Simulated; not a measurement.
# NbAs2: altered inputs and their outcomes

Aim, for NbAs2: alter the input in ways that users do by mistake, and trace each outcome to its cause.

Computed with an electronic-structure code (DFT PBE, scalar-relativistic, plane waves, PAW, unless a step's input says otherwise).

4 further runs of the same task are left out: 2 for a broken database entry, 1 that didn't finish, 1 set aside as unsound or not needed.

## (1) The starting structure

The structure is monoclinic, space group C2/m (No. 12). Conventional cell: a = 9.368 Å, b = 3.396 Å, c = 7.799 Å, α = 90.00°, β = 119.42°, γ = 90.00°. Nb (site symmetry m) is surrounded by 8 As at 2.66 to 2.74 Å and 1 Nb at 3.04 Å. As (site symmetry m) is surrounded by 5 Nb at 2.70 to 2.74 Å. As (site symmetry m) is surrounded by 1 As at 2.44 Å and 3 Nb at 2.66 to 2.67 Å.

Structure file:

```cif
data_structure
_symmetry_space_group_name_H-M 'C2/m'
_symmetry_Int_Tables_number 12
_cell_length_a 9.3680
_cell_length_b 3.3960
_cell_length_c 7.7990
_cell_angle_alpha 90.000
_cell_angle_beta 119.420
_cell_angle_gamma 90.000
_cell_volume 216.12
loop_
_atom_site_label
_atom_site_type_symbol
_atom_site_symmetry_multiplicity
_atom_site_Wyckoff_symbol
_atom_site_fract_x
_atom_site_fract_y
_atom_site_fract_z
_atom_site_occupancy
Nb1 Nb 4 i 0.65740 0.50000 0.19650 1
As1 As 4 i 0.90590 0.50000 0.10840 1
As2 As 4 i 0.86000 0.00000 0.47200 1
```

Source of the structure: the Crystallography Open Database. It is taken as it stands there.

## (2) The base run, which the others are set against

File input.yaml:

```yaml
crystal:
  lattice:
    - [4.684, -1.698, 0.0]
    - [4.684, 1.698, 0.0]
    - [-3.83093, 0.0, 6.79326]
  atoms:
    - { symbol: Nb, position: [0.1574, 0.1574, 0.1965] }
    - { symbol: Nb, position: [0.8426, 0.8426, 0.8035] }
    - { symbol: As, position: [0.4059, 0.4059, 0.1084] }
    - { symbol: As, position: [0.5941, 0.5941, 0.8916] }
    - { symbol: As, position: [0.86, 0.86, 0.472] }
    - { symbol: As, position: [0.14, 0.14, 0.528] }
basis:
  ecutwfc: 420
kpoints:
  mp_grid: { grid: [12, 12, 6] }
hamiltonian:
  xc: pbe
scf:
  occupations: { method: gaussian, width: 0.1 }
output:
  forces: true
  stress: true
  eigenvalues: true
  populations: true
  write_density: true
  write_potential: true
  elf: true
  volumetric_format: npy
```

It was run beforehand and gave: -4755.3866 eV/atom at zero smearing, pressure 2.69 GPa, largest force 0.135 eV/Å, no gap on the mesh, in 8 SCF cycles and 1.7 min.

The trials below also drop the population analysis, and some take a cap on SCF cycles, a coarser mesh or a wider smearing so that they end quickly.

## (3) Trial 1: the input is changed

input.yaml: that of step 2 with these lines changed.

```diff
@@ -15,3 +15,3 @@
 kpoints:
-  mp_grid: { grid: [12, 12, 6] }
+  mp_grid: { grid: [1, 1, 1] }
 hamiltonian:
@@ -24,6 +24 @@
   eigenvalues: true
-  populations: true
-  write_density: true
-  write_potential: true
-  elf: true
-  volumetric_format: npy
```

On the command line:

```
> dft run input.yaml --threads 1 --pin off --max-ram 2560MiB --backend cpu --events-out ev --progress --plain --runs-dir out
```

What it wrote (excerpt; [...] marks lines left out):

```text
Warning: RAYON_NUM_THREADS=1 ignored (pool sized by the plan → 1); use --threads N
[...]
Pseudopotentials: kind: paw
Pseudopotential: Nb, paw, valence charge 13, recommended cutoff 420 eV (normal), Nb.paw
Pseudopotential: As, paw, valence charge 15, recommended cutoff 420 eV (normal), As.paw
Functional definition: PBE
[...]
Crystal: 6 atoms, lattice volume = 108.059 Å³
Basis set: ecut = 420 eV, 2131 PW (Γ), exchange–correlation on 72×72×108 points (8 copies of the dense FFT grid, shifted against one another)
Bands: 52, of which v1, the nominal top of the filled ones, is band 43 counted from 1 (42 counted from 0)
Symmetry: 4 space group operations
Space group: C2/m (ITA 12), of the structure as read, at distance tolerance 4.8e-5 Å
k-points: 1
[...]
SCF iter   1: F=—  HF=-28527.665490 eV  |F-HF|=—  |Δ(HF+E_count)|=         —  Δρ=4.44e-2  dr2=4.10e0  ethr=1.77e-3  ⟨swp⟩=6.0  Hψ=190  notcnv=0
[...]
SCF iter   9: F=-28526.736368 eV  HF=-28526.736368 eV  |F-HF|=8.65e-9  |Δ(HF+E_count)|=   7.96e-8  Δρ=2.50e-6  dr2=8.69e-9  ethr=1.16e-10  ⟨swp⟩=9.0  Hψ=197  notcnv=0
[...]
SCF converged after 9 iterations
Free energy (F): -28526.736368 eV
[...]
E sigma→0 (E₀):  -28526.736368 eV
Fermi energy:    15.236992 eV
[...]
--- Forces (eV/Å), atoms counted from 1 ---
  atom   1  Nb    -2.58125143     0.00000000     0.33890415
  atom   2  Nb     2.58125143     0.00000000    -0.33890415
  atom   3  As    -0.37271782     0.00000000    -1.45954582
  atom   4  As     0.37271782     0.00000000     1.45954582
  atom   5  As    -2.98225944     0.00000000    -0.97574321
  atom   6  As     2.98225944     0.00000000     0.97574321
[...]
--- Stress (GPa, compression-positive) ---
       -4.111644      -0.000000       1.563339
       -0.000000      15.960378       0.000000
        1.563339       0.000000      13.605672
  P = ⅓ Tr σ = 8.4848 GPa (84.848 kbar)
--- Band table (eV) ---
[...]
```

It took 1.5 s on 1 thread of Intel Xeon at 2.70GHz, shared host; peak memory 0.35 GiB.

What went wrong: The run finishes without an error. The fault is one k-point for a metal. One point can't sample a Fermi surface. It gives an energy at zero smearing 931 meV per atom above the sound run's, a pressure of 8.5 GPa against 2.7, a largest force of 3.14 eV/Å against 0.13 and a gap of 1.18 eV where the sound run has none. The cure is a converged mesh.

## (4) Trial 2: an altered input

input.yaml: that of step 2 with these lines changed.

```diff
@@ -13,3 +13,3 @@
 basis:
-  ecutwfc: 420
+  ecutwfc: 110
 kpoints:
@@ -20,2 +20,3 @@
   occupations: { method: gaussian, width: 0.1 }
+  max_iter: 94
 output:
@@ -24,6 +25 @@
   eigenvalues: true
-  populations: true
-  write_density: true
-  write_potential: true
-  elf: true
-  volumetric_format: npy
```

On the command line:

```
> dft run input.yaml --threads 1 --pin off --max-ram 2560MiB --backend cpu --events-out ev --progress --plain --runs-dir out
```

What it wrote (excerpt; [...] marks lines left out):

```text
Warning: basis.ecutwfc = 110 eV is below the records' recommended 420 eV, and the density's cutoff is lower with it unless basis.ecutrho_ratio is high enough to keep the records' density cutoff: compare with a run at a higher cutoff
Warning: RAYON_NUM_THREADS=1 ignored (pool sized by the plan → 1); use --threads N
[...]
Pseudopotentials: kind: paw
Pseudopotential: Nb, paw, valence charge 13, recommended cutoff 420 eV (normal), Nb.paw
Pseudopotential: As, paw, valence charge 15, recommended cutoff 420 eV (normal), As.paw
Functional definition: PBE
[...]
Crystal: 6 atoms, lattice volume = 108.059 Å³
Basis set: ecut = 110 eV, 277 PW (Γ), exchange–correlation on 36×36×54 points (8 copies of the dense FFT grid, shifted against one another)
Bands: 52, of which v1, the nominal top of the filled ones, is band 43 counted from 1 (42 counted from 0)
Symmetry: 4 space group operations
Space group: C2/m (ITA 12), of the structure as read, at distance tolerance 4.8e-5 Å
k-points: 242 of 864
[...]
SCF iter   1: F=—  HF=-28231.289780 eV  |F-HF|=—  |Δ(HF+E_count)|=         —  Δρ=3.24e-1  dr2=7.75e1  ethr=1.77e-3  ⟨swp⟩=5.9  Hψ=49117  notcnv=0  defer=63
[...]
SCF iter  10: F=-28105.391939 eV  HF=-28105.391939 eV  |F-HF|=1.26e-8  |Δ(HF+E_count)|=   7.10e-8  Δρ=5.05e-6  dr2=5.32e-8  ethr=1.16e-10  ⟨swp⟩=10.2  Hψ=47089  notcnv=0
[...]
SCF converged after 10 iterations
Free energy (F): -28105.391939 eV
[...]
E sigma→0 (E₀):  -28105.391372 eV
Entropy (-TS):   -0.001133 eV (-0.189 meV/atom)
Fermi energy:    14.047722 eV
[...]
--- Forces (eV/Å), atoms counted from 1 ---
  atom   1  Nb    -0.49029891     0.00000000    -0.02102676
  atom   2  Nb     0.49029891     0.00000000     0.02102676
  atom   3  As     3.13575749     0.00000000     0.93144584
  atom   4  As    -3.13575749     0.00000000    -0.93144584
  atom   5  As    -5.24800878     0.00000000     1.49243901
  atom   6  As     5.24800878     0.00000000    -1.49243901
[...]
--- Stress (GPa, compression-positive) ---
       17.500896       0.000000      -6.585503
        0.000000     -31.807414       0.000000
       -6.585502       0.000000     -32.159565
  P = ⅓ Tr σ = -15.4887 GPa (-154.887 kbar)
--- Band table (eV; the first three rows and the last of 242) ---
[...]
```

It took 19 s on 1 thread of Intel Xeon at 2.70GHz, shared host; peak memory 0.5 GiB.

Cause: The run ends without an error, yet its numbers are not those of the crystal and state that were meant. The fault is a cutoff far under the potentials' need. The plane waves can't represent the pseudo-wavefunctions. It gives an energy at zero smearing 71.15 eV per atom above the sound run's, a pressure of -15.5 GPa against 2.7 and a largest force of 5.46 eV/Å against 0.13. Remedy: the recommended cutoff.

## (5) What came out

```
quantity                                                             value
 trial 1                  one k-point for a metal: converged, wrong result
 trial 2  a cutoff far under the potentials' need: converged, wrong result
```

In words: Of the 2 altered inputs in this session: 2 finished with a wrong result. Those that finish are the dangerous kind: their numbers look like results, and only the log's warnings or a comparison with a sound run give them away. In some runs cutoff or mesh lie under the advised values, so their numbers carry a basis error.
